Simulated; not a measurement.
**LaBi: elastic constants**

This session takes LaBi and sets out to tighten the relaxation for response calculations and get the elastic tensor.

The COD entry's cell or inner coordinates are ideal or old and differ from later refinements, so a difference from it is no clean test against experiment.

Program: an electronic-structure code. Level of theory: DFT r2SCAN, scalar-relativistic, plane waves, PAW. These are calculated values, not measurements.

1 further run of the same task is left out (set aside as unsound or not needed).

**The experiment to reproduce.**

“Tuning the electronic and the crystalline structure of LaBi by pressure”, 2016, arxiv:1607.03560 reports, for a powder of LaBi: bulk modulus 52 ± 1 GPa.

From “Asymmetric mass acquisition in LaBi - a new topological semimetal candidate”, 2016, arxiv:1604.08945, for a bulk crystal of LaBi: lattice constant a 6.5799 Å.

The runs below are set against these values where they give the same quantity.

### Step 1. The starting structure

The structure is cubic, space group Fm-3m (No. 225). Conventional cell: a = 6.662 Å, b = 6.662 Å, c = 6.662 Å, α = 90.00°, β = 90.00°, γ = 90.00°. La (site symmetry m-3m) has 6 Bi at 3.33 Å as nearest neighbours. Bi (site symmetry m-3m) is surrounded by 6 La at 3.33 Å.

As a file:

```
La Bi
1.0
     0.00000    3.33080    3.33080
     3.33080    0.00000    3.33080
     3.33080    3.33080    0.00000
La Bi
1 1
Direct
  0.00000 0.00000 0.00000
  0.50000 0.50000 0.50000
```

This cell was relaxed beforehand with the same method: volume 36.95 Å³/atom, gap on the mesh none (metal).

### Step 2. Relaxing to 0.001 eV/Å, with the smearing for a metal

The response runs start from a cell at rest, found with their own mesh and filling of the bands.

File input.yaml:

```yaml
crystal:
  lattice:
    - [0.0, 3.3308007397, 3.3308007397]
    - [3.3308007397, 0.0, 3.3308007397]
    - [3.3308007397, 3.3308007397, 0.0]
  atoms:
    - { symbol: La, position: [0.0, 0.0, 0.0] }
    - { symbol: Bi, position: [0.5, 0.5, 0.5] }
basis:
  ecutwfc: 500
kpoints:
  mp_grid: { grid: [12, 12, 12] }
hamiltonian:
  xc: r2scan
scf:
  occupations: { method: fermi_dirac, width: 0.15 }
output:
  forces: true
  stress: true
  eigenvalues: true
relax:
  adjacent_minimum: "off"
  f_tol: 0.001
  max_steps: 60
  cell: { stress_tol: 0.01 }
```

Launch:

```
$ dft run input.yaml --threads 2 --pin off --max-ram 5120MiB --backend cpu --events-out ev --progress --plain --runs-dir out
```

The log of the run, shortened:

```text
Warning: RAYON_NUM_THREADS=2 ignored (pool sized by the plan → 2); use --threads N
band count auto-derived: 18 (N_el = 26.0; filled up to band 13; 17 by the electrons, moments and atoms)
[...]
Pseudopotentials: kind: paw
Pseudopotential: La, paw, valence charge 11, recommended cutoff 500 eV (meta_gga), La.paw
Pseudopotential: Bi, paw, valence charge 15, recommended cutoff 500 eV (meta_gga), Bi.paw
Functional definition: r2SCAN
[...]
Crystal: 2 atoms, lattice volume = 73.905 Å³
Basis set: ecut = 500 eV, 1893 PW (Γ), exchange–correlation on 144×144×144 points (64 copies of the dense FFT grid, shifted against one another)
Bands: 18, of which v1, the nominal top of the filled ones, is band 13 counted from 1 (12 counted from 0)
Symmetry: 48 space group operations
Space group: Fm-3m (ITA 225), of the structure as read, at distance tolerance 4.2e-5 Å
k-points: 72 of 1728
[...]
SCF iter   1: F=—  HF=-18678.353341 eV  |F-HF|=—  |Δ(HF+E_count)|=         —  Δρ=8.22e-3  dr2=1.11e-1  dr2_τ=5.31e-3  ethr=1.77e-3  ⟨swp⟩=4.2  Hψ=5382  notcnv=0
[...]
relax step   1: F+E_penalty+E_count = -18678.36492113 eV  Δ(F+E_penalty+E_count) = +0.000e0 eV  max|allowed force component| = 8.115e-29 eV/Å  Δτ_max = 0.0000 Å  P = -0.021 GPa  Ω = 73.905 Å³  (7 SCF iters, dr2 threshold 1.00e-7 eV, accepted)
[...]
SCF converged after 5 iterations
Free energy (F): -18678.364925 eV
[...]
E sigma→0 (E₀):  -18678.354364 eV
Entropy (-TS):   -0.021122 eV (-10.561 meV/atom)
Fermi energy:    9.839294 eV
[...]
--- Forces (eV/Å), atoms counted from 1 ---
  atom   1  La    -0.00000000     0.00000000     0.00000000
  atom   2  Bi     0.00000000    -0.00000000    -0.00000000
[...]
--- Stress (GPa, compression-positive) ---
        0.000053      -0.000000      -0.000000
       -0.000000       0.000053      -0.000000
       -0.000000       0.000000       0.000053
  P = ⅓ Tr σ = 0.0001 GPa (0.001 kbar)
--- Band table (eV; the first three rows and the last of 72) ---
  k-point 0: bands = ["-24.2996", "-12.5655", "-12.5655", "-12.5145", "-12.5145", "-12.5145", "-7.4921", "-7.4921", "-7.4921", "-1.0578", "9.8983", "9.8983", "9.8983", "11.1537", "11.1537", "11.1537", "11.7165", "11.7991"]
[...]
--- Relaxed structure (3 steps of the walk, 3 accepted, 1 SCFs on fresh bases) ---
  F+E_penalty+E_count = -18678.36492523 eV   max|allowed force component| = 3.290e-28 eV/Å   (the final SCF, on the basis selected at the relaxed cell)
  cell:  # Å, volume = 73.8756 Å³
    - [-2.292917414803015e-34, 3.330352976314783, 3.330352976314783]
    - [3.330352976314783, 1.5286116098686774e-34, 3.330352976314783]
    - [3.330352976314783, 3.330352976314783, -8.916901057567282e-34]
  atoms:
    - { symbol: La, position: [-7.058328285702556e-39, 4.234997268109156e-38, 9.41110442622141e-39] }
    - { symbol: Bi, position: [0.49999999999999994, 0.49999999999999994, 0.49999999999999994] }
```

Wall time 77 s (2 threads of Intel Xeon at 2.50GHz (Skylake/Cascade Lake), shared host); peak memory 0.69 GiB.

Relaxation path:

| step | energy from step 1 (eV/cell) | largest force component (eV/Å) | pressure (GPa) | volume (Å³) |
| --- | --- | --- | --- | --- |
| 1 | 0.0000 | 0.0000 | -0.02 | 73.91 |
| 2 | 0.0000 | 0.0000 | 0.01 | 73.86 |
| 3 | 0.0000 | 0.0000 | 0.00 | 73.88 |
| 4 | 0.0000 | 0.0000 | 0.00 | 73.88 |

Step 1 is the start. Step 4 repeats the geometry before it on a plane-wave basis chosen anew for that cell, so its energy need not be comparable with the rows above.

Lengths and angles in the start's conventional setting:

|  | before | after | change |
| --- | --- | --- | --- |
| a (Å) | 6.662 | 6.661 | 0.0 % |
| b (Å) | 6.662 | 6.661 | 0.0 % |
| c (Å) | 6.662 | 6.661 | 0.0 % |
| volume (Å³/atom) | 36.95 | 36.94 | 0.0 % |
| shortest distance (Å) | 3.331 | 3.330 | 0.0 % |
| space group (0.01 Å) | Fm-3m | Fm-3m | same |

Forces and stress were held to the start's 48 operations: a distortion of lower symmetry was not tested.

(Continued in part 2 of 2.)
